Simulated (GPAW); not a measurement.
# GdO (F-43m) in GPAW: a series of runs

One crystal, GdO, is run at these levels: LDA; tasks: band structure, equation of state.

Everything below comes from runs of GPAW 26.7.0. Logs are shortened: lines on timing, memory, paths and dates and some standing lists are left out, and cuts for length are marked. The log counts tension as positive stress, the text compression.

### Step 1. The structure

It takes space group F-43m (No. 216, cubic). Conventional cell: a = 5.400 Å, b = 5.400 Å, c = 5.400 Å, α = 90.00°, β = 90.00°, γ = 90.00°. Gd (site symmetry -43m) is surrounded by 4 O at 2.34 Å. O (site symmetry -43m) has 4 Gd at 2.34 Å as nearest neighbours.

### Step 2. Band structure, LDA, collinear spin, ferromagnetic start

The input, run.py:

```python
from ase import Atoms
from ase.dft.bandgap import bandgap
from ase.io import write
from ase.units import GPa
from gpaw import GPAW, PW

atoms = Atoms(['Gd', 'O'],
              cell=[[0.0, 2.7, 2.7],
                    [2.7, 0.0, 2.7],
                    [2.7, 2.7, 0.0]],
              scaled_positions=[[0.0, 0.0, 0.0],
                                [0.75, 0.75, 0.75]],
              pbc=True)
atoms.set_initial_magnetic_moments([7.0, 0.0])

calc = GPAW(mode=PW(800),
            xc='LDA',
            kpts={'size': (7, 7, 7), 'gamma': True},
            occupations={'name': 'fermi-dirac', 'width': 0.05},
            nbands=25,
            convergence={'density': 1e-05, 'energy': 1e-05},
            maxiter=150,
            txt='gpaw.txt')
atoms.calc = calc
energy = atoms.get_potential_energy()
forces = atoms.get_forces()
stress = atoms.get_stress()
calc.write('gs.gpw')
write('result.traj', atoms)
print(f'Energy: {energy:.6f} eV')
print('Forces (eV/A):')
print(forces.round(4))
print('Stress (GPa):', (stress / GPa).round(3))
print('Moments:', calc.get_magnetic_moments().round(3))
print('Fermi level:', round(calc.get_fermi_level(), 4), 'eV')
print(f'Gap: {bandgap(calc)[0]:.4f} eV, direct: {bandgap(calc, direct=True)[0]:.4f} eV')

path = atoms.cell.bandpath('GXWKGLUWLK,UX', npoints=100, eps=1e-4)
bs_calc = calc.fixed_density(kpts=path, symmetry='off', nbands=37,
                             convergence={'bands': 'CBM+6.0', 'eigenstates': 1e-6}, txt='bands.txt')
bs = bs_calc.band_structure()
bs.write('bs.json')
print(f'Gap on the path: {bandgap(bs_calc)[0]:.4f} eV')
```

Potentials or basis: the program's PAW data sets (release 1.2.1) made for this functional, pw.

Started as:

```bash
$ OMP_NUM_THREADS=1 python run.py
```

gpaw.txt:

```text
__  _  _
 | _ |_)|_||  |
 |__||  | ||/\| - 26.7.0

Input parameters:
  mode=PW(ecut=800.0),
  convergence={'density': 1e-05, 'energy': 1e-05},
  kpts=MonkhorstPack(size=(7, 7, 7), gamma=True),
  maxiter=150,
  nbands=25,
  occupations=Occupations(name='fermi-dirac', width=0.05),
  xc=XC(name='LDA')

Diagonalizing LCAO Hamiltonian
Converting LCAO to pw mode

                    O

       Gd

Atoms  # Å, Bohr magnetons
|   | symbol |        x |        y |        z |    initial magnetic moments |
|---|--------|----------|----------|----------|-----------------------------|
| 0 |     Gd | 0.000000 | 0.000000 | 0.000000 | ( 0.0000,  0.0000,  7.0000) |
| 1 |      O | 4.050000 | 4.050000 | 4.050000 | ( 0.0000,  0.0000,  0.0000) |

Unit cell  # Å
| periodic |        x |        y |        z |  lengths |    angles |
|----------|----------|----------|----------|----------|-----------|
|      yes | 0.000000 | 2.700000 | 2.700000 | 3.818377 | 60.000000 |
|      yes | 2.700000 | 0.000000 | 2.700000 | 3.818377 | 60.000000 |
|      yes | 2.700000 | 2.700000 | 0.000000 | 3.818377 | 60.000000 |

Number of symmetries: 24
Symmetry operations  # r_c * U_cc + t_c -> r_c
|    | kind |            matrix            |
|----|------|------------------------------|
|  0 |  E   |  1, 0, 0,  0, 1, 0,  0, 0, 1 |
|  1 |  σ   |  1, 0, 0,  0, 0, 1,  0, 1, 0 |
|  2 |  σ   |  1, 0,-1,  0, 1,-1,  0, 0,-1 |
|  3 |  C3  |  1, 0,-1,  0, 0,-1,  0, 1,-1 |
|  4 |  C3  |  1,-1, 0,  0,-1, 1,  0,-1, 0 |
|  5 |  σ   |  1,-1, 0,  0,-1, 0,  0,-1, 1 |
|  6 |  σ   |  0, 1, 0,  1, 0, 0,  0, 0, 1 |
|  7 |  C3  |  0, 1, 0,  0, 0, 1,  1, 0, 0 |
|  8 |  C2  |  0, 1,-1,  1, 0,-1,  0, 0,-1 |
|  9 |  S4  |  0, 1,-1,  0, 0,-1,  1, 0,-1 |
| 10 |  C3  |  0, 0, 1,  1, 0, 0,  0, 1, 0 |
| 11 |  σ   |  0, 0, 1,  0, 1, 0,  1, 0, 0 |
| 12 |  S4  |  0, 0,-1,  1, 0,-1,  0, 1,-1 |
| 13 |  C3  |  0, 0,-1,  0, 1,-1,  1, 0,-1 |
| 14 |  S4  |  0,-1, 1,  1,-1, 0,  0,-1, 0 |
| 15 |  C2  |  0,-1, 1,  0,-1, 0,  1,-1, 0 |
| 16 |  C3  |  0,-1, 0,  1,-1, 0,  0,-1, 1 |
| 17 |  S4  |  0,-1, 0,  0,-1, 1,  1,-1, 0 |
| 18 |  S4  | -1, 1, 0, -1, 0, 1, -1, 0, 0 |
| 19 |  C3  | -1, 1, 0, -1, 0, 0, -1, 0, 1 |
| 20 |  C3  | -1, 0, 1, -1, 1, 0, -1, 0, 0 |
| 21 |  S4  | -1, 0, 1, -1, 0, 0, -1, 1, 0 |
| 22 |  σ   | -1, 0, 0, -1, 1, 0, -1, 0, 1 |
| 23 |  C2  | -1, 0, 0, -1, 0, 1, -1, 1, 0 |

BZ-sampling:
  Number of BZ points: 343
  Number of IBZ points: 20

  Monkhorst-Pack size: [7, 7, 7]
  Monkhorst-Pack shift: [0, 0, 0]

K-points  # in reciprocal-cell coordinates
|     |                                coordinates |     weight |
|-----|--------------------------------------------|------------|
|   0 | (  0.00000000,   0.00000000,   0.00000000) | 0.00291545 |
|   1 | (  0.14285714,   0.14285714,   0.00000000) | 0.01749271 |
|   2 | (  0.14285714,   0.14285714,   0.14285714) | 0.02332362 |
|   3 | (  0.28571429,   0.14285714,   0.14285714) | 0.03498542 |
|   4 | (  0.28571429,   0.28571429,   0.00000000) | 0.01749271 |
|   5 | (  0.28571429,   0.28571429,   0.14285714) | 0.06997085 |
|   6 | (  0.28571429,   0.28571429,   0.28571429) | 0.02332362 |
|   7 | (  0.42857143,  -0.28571429,  -0.28571429) | 0.03498542 |
|   8 | (  0.42857143,   0.28571429,  -0.42857143) | 0.13994169 |
|   9 | (  0.42857143,   0.28571429,  -0.28571429) | 0.06997085 |
| ... |                                            |            |
|  19 | (  0.42857143,   0.42857143,   0.42857143) | 0.02332362 |

Plane wave coefficients: 2085
Cutoff: 800.0 eV

Spin-components: 2 (collinear spins)
Bands:           25
Projectors:      13
Spin-degeneracy: 1
Datatype:        complex128

Parallelization:
  kpt:    1
  domain: 1
  band:   1

Density:
  Valence electrons: 24.0
  Components: 2
  Grid points: [25 25 25]
  Charge: 0.0  # |e|

Potential:
  Grid points: [25 25 25]

species:
  Gd:
    name:    Gadolinium
    Z:       64.0
    valence: 18
    core:    46
    charge:  0.0  # [|e|]
    compensation charges:
      type: gauss
      rc: 0.35  # [Å]
      lmax: 2
    cutoffs:
      filter: 1.17  # [Å]
      core: 1.83  # [Å]
    projectors
    | kind |    occ | energy [eV] | rcut [Å] |
    |------|--------|-------------|----------|
    |   5s |  2.000 |     -49.872 |    1.164 |
    |   6s |  2.000 |      -4.269 |    1.164 |
    |   5p |  6.000 |     -27.365 |    1.164 |
    |   6p |  0.000 |      -1.392 |    1.164 |
    |   5d |  1.000 |      -2.689 |    1.164 |
    |   4f |  7.000 |      -8.895 |    1.164 |
    |    d |        |      24.522 |    1.164 |
    |    f |        |      18.316 |    1.164 |

    Using partial waves for Gd as LCAO basis

  O:
    name:    Oxygen
    Z:       8.0
    valence: 6
    core:    2
    charge:  0.0  # [|e|]
    compensation charges:
      type: gauss
      rc: 0.21  # [Å]
      lmax: 2
    cutoffs:
      filter: 1.17  # [Å]
      core: 0.83  # [Å]
    projectors
    | kind |    occ | energy [eV] | rcut [Å] |
    |------|--------|-------------|----------|
    |   2s |  2.000 |     -23.752 |    0.688 |
    |   2p |  4.000 |      -9.195 |    0.598 |
    |    s |        |       3.459 |    0.688 |
    |    p |        |      18.016 |    0.598 |
    |    d |        |       0.000 |    0.619 |

    Using partial waves for O as LCAO basis

Reference energy: -308523.928132  # eV

eigensolver:
  PPCG
  Converge bands: occupied
  niter=2

density mixing:
  MSR1-Mixer
  Pratt-step length: 0.05
  Maximum mixing coefficient: 0.75
  Old densities: 10
  SVD Regularization: 0.005
  Good broyden scale: 1.0
  Trust region scale: 1.0
  Backstep threshold: 4.0
  History deletion threshold: 6.0
  Fourier metric: weight=20.0, sigma=0.015

occupation numbers:
  Fermi-Dirac:
    width: 0.0500  # eV

poisson solver:
  ecut: 6400.0  # eV

xc functional:
  name: None

convergence criteria:
- Maximum integral of absolute [dens]ity change: 1e-05 electrons / valence electron
- Maximum [total energy] change in last 3 cyles: 1e-05 eV / valence electron
- Maximum integral of absolute [eigenst]ate change: 4e-08 eV^2 / valence electron
maximum number of iterations: 150

SCF iterations
|iter     | |      energy | eigst |  dens |  magmom |
|---------|-|-------------|-------|-------|---------|
|iter:   1| |  -37.352542 | +0.21 |       |  +6.9977|
|iter:   2| |  -28.083829 | -0.68 | -0.39 |  +6.8661|
|iter:   3| |  -26.776279 | -1.58 | -0.94 |  +6.9102|
|iter:   4| |  -25.392125 | -1.15 | -1.00 |  +7.0423|
|iter:   5| |  -25.384179 | -2.38 | -1.24 |  +7.0819|
|iter:   6| |  -25.371765 | -2.31 | -1.28 |  +6.9943|
|iter:   7| |  -25.321505 | -2.58 | -1.37 |  +6.9996|
|iter:   8| |  -25.323201 | -3.47 | -1.67 |  +6.9780|
|iter:   9| |  -25.323764 | -5.17 | -1.86 |  +6.9832|
|iter:  10| |  -25.325682 | -3.86 | -1.91 |  +7.0133|
|iter:  11| |  -25.327489 | -4.87 | -2.16 |  +7.0570|
|iter:  12| |  -25.329138 | -4.80 | -2.22 |  +7.1208|
|iter:  13| |  -25.331232 | -5.11 | -2.35 |  +7.1751|
|iter:  14| |  -25.332468 | -4.44 | -2.37 |  +7.2488|
|iter:  15| |  -25.332774 | -5.54 | -2.91 |  +7.2667|
|iter:  16| |  -25.333117 | -5.75 | -3.22 |  +7.2889|
|iter:  17| |  -25.333135 | -7.35 | -4.28 |  +7.2900|
|iter:  18| |  -25.333139c| -8.47c| -4.87 |  +7.2902|
|iter:  19| |  -25.333139c| -8.74c| -5.49c|  +7.2902|

Converged in 19 steps
Energy contributions relative to reference atoms: (reference = -308523.928132)

Energy contributions:
  Kinetic:          51.185460
  Coulomb:         -48.084729
  Zero:             -0.548301
  External:          0.000000
  Xc:              -27.873934
  Entropy:          -0.023270
  Spinorbit:         0.000000
  ----------------------------
  Free energy:     -25.344774
  Extrapolated:    -25.333139

dipole moment: (-29.313646, -29.313646, -29.313646)  # |e|*Ang

Total magnetic moment: (0.000000, 0.000000, 7.290188)

Local magnetic moments
|        x |        y |         z |
|----------|----------|-----------|
| 0.000000 | 0.000000 |  6.822446 |  # Gd   0
| 0.000000 | 0.000000 | -0.029270 |  # O    1

Fermi level: 8.846
Eigenvalues  # (at kpt = [0.000, 0.000, 0.000])
| band index |      eig [eV] | occ [0-1] |      eig [eV] | occ [0-1] |
|------------|---------------|-----------|---------------|-----------|
|          0 |       -36.481 |     1.000 |       -33.540 |     1.000 |
|        ... |               |           |               |           |
|          5 |         2.880 |     1.000 |         3.164 |     1.000 |
|          6 |         2.880 |     1.000 |         3.164 |     1.000 |
|          7 |         2.880 |     1.000 |         3.164 |     1.000 |
|          8 |         4.420 |     1.000 |         7.049 |     1.000 |
|          9 |         4.522 |     1.000 |         9.312 |     0.000 |
|         10 |         4.522 |     1.000 |         9.312 |     0.000 |
|         11 |         4.522 |     1.000 |         9.312 |     0.000 |
|         12 |         4.596 |     1.000 |         9.439 |     0.000 |
|         13 |         4.596 |     1.000 |         9.439 |     0.000 |
|         14 |         4.596 |     1.000 |         9.439 |     0.000 |
|         15 |         6.870 |     1.000 |         9.812 |     0.000 |
|         16 |        11.339 |     0.000 |        12.385 |     0.000 |
|         17 |        11.339 |     0.000 |        12.385 |     0.000 |
|         18 |        13.417 |     0.000 |        14.416 |     0.000 |
|         19 |        13.417 |     0.000 |        14.416 |     0.000 |
|        ... |               |           |               |           |
|         24 |        20.285 |     0.000 |        20.995 |     0.000 |

No gap
No difference between direct/indirect transitions

Forces  # eV/Ang
|        x |       y |        z |
|----------|---------|----------|
| -0.00000 | 0.00000 |  0.00000 |  # Gd   0
| -0.00000 | 0.00000 | -0.00000 |  # O    1

Stress tensor  # eV/Ang^3
|         x |         y |         z |
|-----------|-----------|-----------|
|  0.047071 |  0.000000 | -0.000000 |
|  0.000000 |  0.047071 | -0.000000 |
| -0.000000 | -0.000000 |  0.047071 |

# Writing to gs.gpw (mode='')
```

Wall time 5.3 min (1 thread of Intel Xeon at 2.50GHz (Skylake/Cascade Lake), shared host); peak memory 0.57 GiB.

Results:

| Property | Result |
| --- | --- |
| Free energy | -25.3448 eV |
| Pressure | -7.5 GPa |
| Band gap along the path | none (metal or under the smearing width) |
| Net moment | 7.29 μB per cell |
| Site moments | Gd +6.82; O -0.03 μB |

Levels at the corners of the path, in eV from the Fermi level:
Spin up:
| point | band 12 | band 13 | band 14 | band 15 | band 16 | band 17 | band 18 | band 19 | band 20 | band 21 |
| --- | --- | --- | --- | --- | --- | --- | --- | --- | --- | --- |
| Γ | -4.32 | -4.25 | -4.25 | -4.25 | -1.98 | 2.49 | 2.49 | 4.57 | 4.57 | 4.57 |
| X | -4.37 | -4.17 | -3.93 | -3.93 | -0.64 | 0.97 | 4.09 | 4.69 | 4.69 | 7.30 |
| W | -4.35 | -4.35 | -3.93 | -3.83 | -0.66 | 0.69 | 3.26 | 4.36 | 5.65 | 7.92 |
| K | -4.36 | -4.31 | -3.99 | -3.83 | -0.69 | 1.13 | 2.81 | 4.92 | 5.18 | 6.92 |
| Γ | -4.32 | -4.25 | -4.25 | -4.25 | -1.98 | 2.49 | 2.49 | 4.57 | 4.57 | 4.57 |
| L | -4.32 | -4.18 | -4.18 | -4.17 | 0.42 | 2.40 | 2.40 | 3.01 | 4.64 | 4.64 |
| U | -4.36 | -4.31 | -3.99 | -3.83 | -0.69 | 1.13 | 2.81 | 4.92 | 5.18 | 6.92 |
| W | -4.35 | -4.35 | -3.93 | -3.83 | -0.66 | 0.69 | 3.26 | 4.36 | 5.65 | 7.92 |
| L | -4.32 | -4.18 | -4.18 | -4.17 | 0.42 | 2.40 | 2.40 | 3.01 | 4.64 | 4.64 |
| K | -4.36 | -4.31 | -3.99 | -3.83 | -0.69 | 1.13 | 2.81 | 4.92 | 5.18 | 6.92 |
| U | -4.36 | -4.31 | -3.99 | -3.83 | -0.69 | 1.13 | 2.81 | 4.92 | 5.18 | 6.92 |
| X | -4.37 | -4.17 | -3.93 | -3.93 | -0.64 | 0.97 | 4.09 | 4.69 | 4.69 | 7.30 |
Spin down:
```tsv
point	band 6	band 7	band 8	band 9	band 10	band 11
Γ	-5.68	-5.68	-5.68	-1.80	0.47	0.47
X	-6.24	-4.58	-4.58	0.12	0.31	0.40
W	-5.46	-5.31	-4.58	0.17	0.33	0.39
K	-5.81	-4.79	-4.79	0.13	0.32	0.40
Γ	-5.68	-5.68	-5.68	-1.80	0.47	0.47
L	-5.28	-5.28	-5.28	0.04	0.35	0.42
U	-5.81	-4.79	-4.79	0.13	0.32	0.40
W	-5.46	-5.31	-4.58	0.17	0.33	0.39
L	-5.28	-5.28	-5.28	0.04	0.35	0.42
K	-5.81	-4.79	-4.79	0.13	0.32	0.40
U	-5.81	-4.79	-4.79	0.13	0.32	0.40
X	-6.24	-4.58	-4.58	0.12	0.31	0.40
```

Caveat: one-centre terms of the f shell are cut off; spin-orbit coupling is left out, which moves the levels of the heavy elements; a cell with one magnetic atom can't hold antiferromagnetic order, which such compounds often take; without U or exact exchange the f levels are misplaced, which can close gaps and shift moments and volumes. The state reached can hang on the start; a lower one may exist.

### Step 3. Equation of state, LDA, collinear spin, ferromagnetic start

The input, run.py:

```python
from ase import Atoms
from ase.eos import EquationOfState
from ase.io import Trajectory
from ase.units import GPa
from gpaw import GPAW, PW

atoms = Atoms(['Gd', 'O'],
              cell=[[0.0, 2.7, 2.7],
                    [2.7, 0.0, 2.7],
                    [2.7, 2.7, 0.0]],
              scaled_positions=[[0.0, 0.0, 0.0],
                                [0.75, 0.75, 0.75]],
              pbc=True)
atoms.set_initial_magnetic_moments([7.0, 0.0])

traj = Trajectory('eos.traj', 'w')
volumes, energies = [], []
for x in [0.94, 0.96, 0.98, 1.0, 1.02, 1.04, 1.06]:
    a = atoms.copy()
    a.set_cell(atoms.cell * x**(1 / 3), scale_atoms=True)
    calc = GPAW(mode=PW(800),
                xc='LDA',
                kpts={'size': (7, 7, 7), 'gamma': True},
                occupations={'name': 'fermi-dirac', 'width': 0.05},
                nbands=25,
                convergence={'density': 1e-05, 'energy': 1e-05},
                maxiter=150,
                txt=f'eos-{x:.2f}.txt')
    a.calc = calc
    energies.append(a.get_potential_energy(force_consistent=True))
    volumes.append(a.get_volume())
    p = -a.get_stress()[:3].mean() / GPa
    calc.write(f'eos-{x:.2f}.gpw')
    traj.write(a)
    print(f'{x:.2f} {volumes[-1]:10.4f} A^3 {energies[-1]:14.6f} eV {p:9.3f} GPa', flush=True)

v0, e0, B = EquationOfState(volumes, energies, eos='birchmurnaghan').fit()
print(f'V0 = {v0:.4f} A^3, E0 = {e0:.6f} eV, B0 = {B / GPa:.2f} GPa')
```

Potentials or basis: the program's PAW data sets (release 1.2.1) made for this functional, pw.

Started as:

```bash
$ OMP_NUM_THREADS=1 python run.py
```

It took 18 min on 1 thread of Intel Xeon at 2.50GHz (Skylake/Cascade Lake), shared host; peak memory 0.46 GiB.

The run converged. Its results:

- Equilibrium volume: 18.13 Å³/atom (rough: see the caveat)
- Bulk modulus: 105 GPa (rough)

Energy against volume, from the lowest point:
| volume (Å³/atom) | energy (meV/atom) |
| --- | --- |
| 18.502 | 0.00 |
| 18.896 | 7.51 |
| 19.289 | 19.61 |
| 19.683 | 35.88 |
| 20.077 | 55.84 |
| 20.470 | 79.24 |
| 20.864 | 105.66 |

Caveat: one-centre terms of the f shell are cut off; the minimum lies near or beyond the end of the volumes run; spin-orbit coupling is left out, which moves the levels of the heavy elements; without U or exact exchange the f levels are misplaced, which can close gaps and shift moments and volumes.
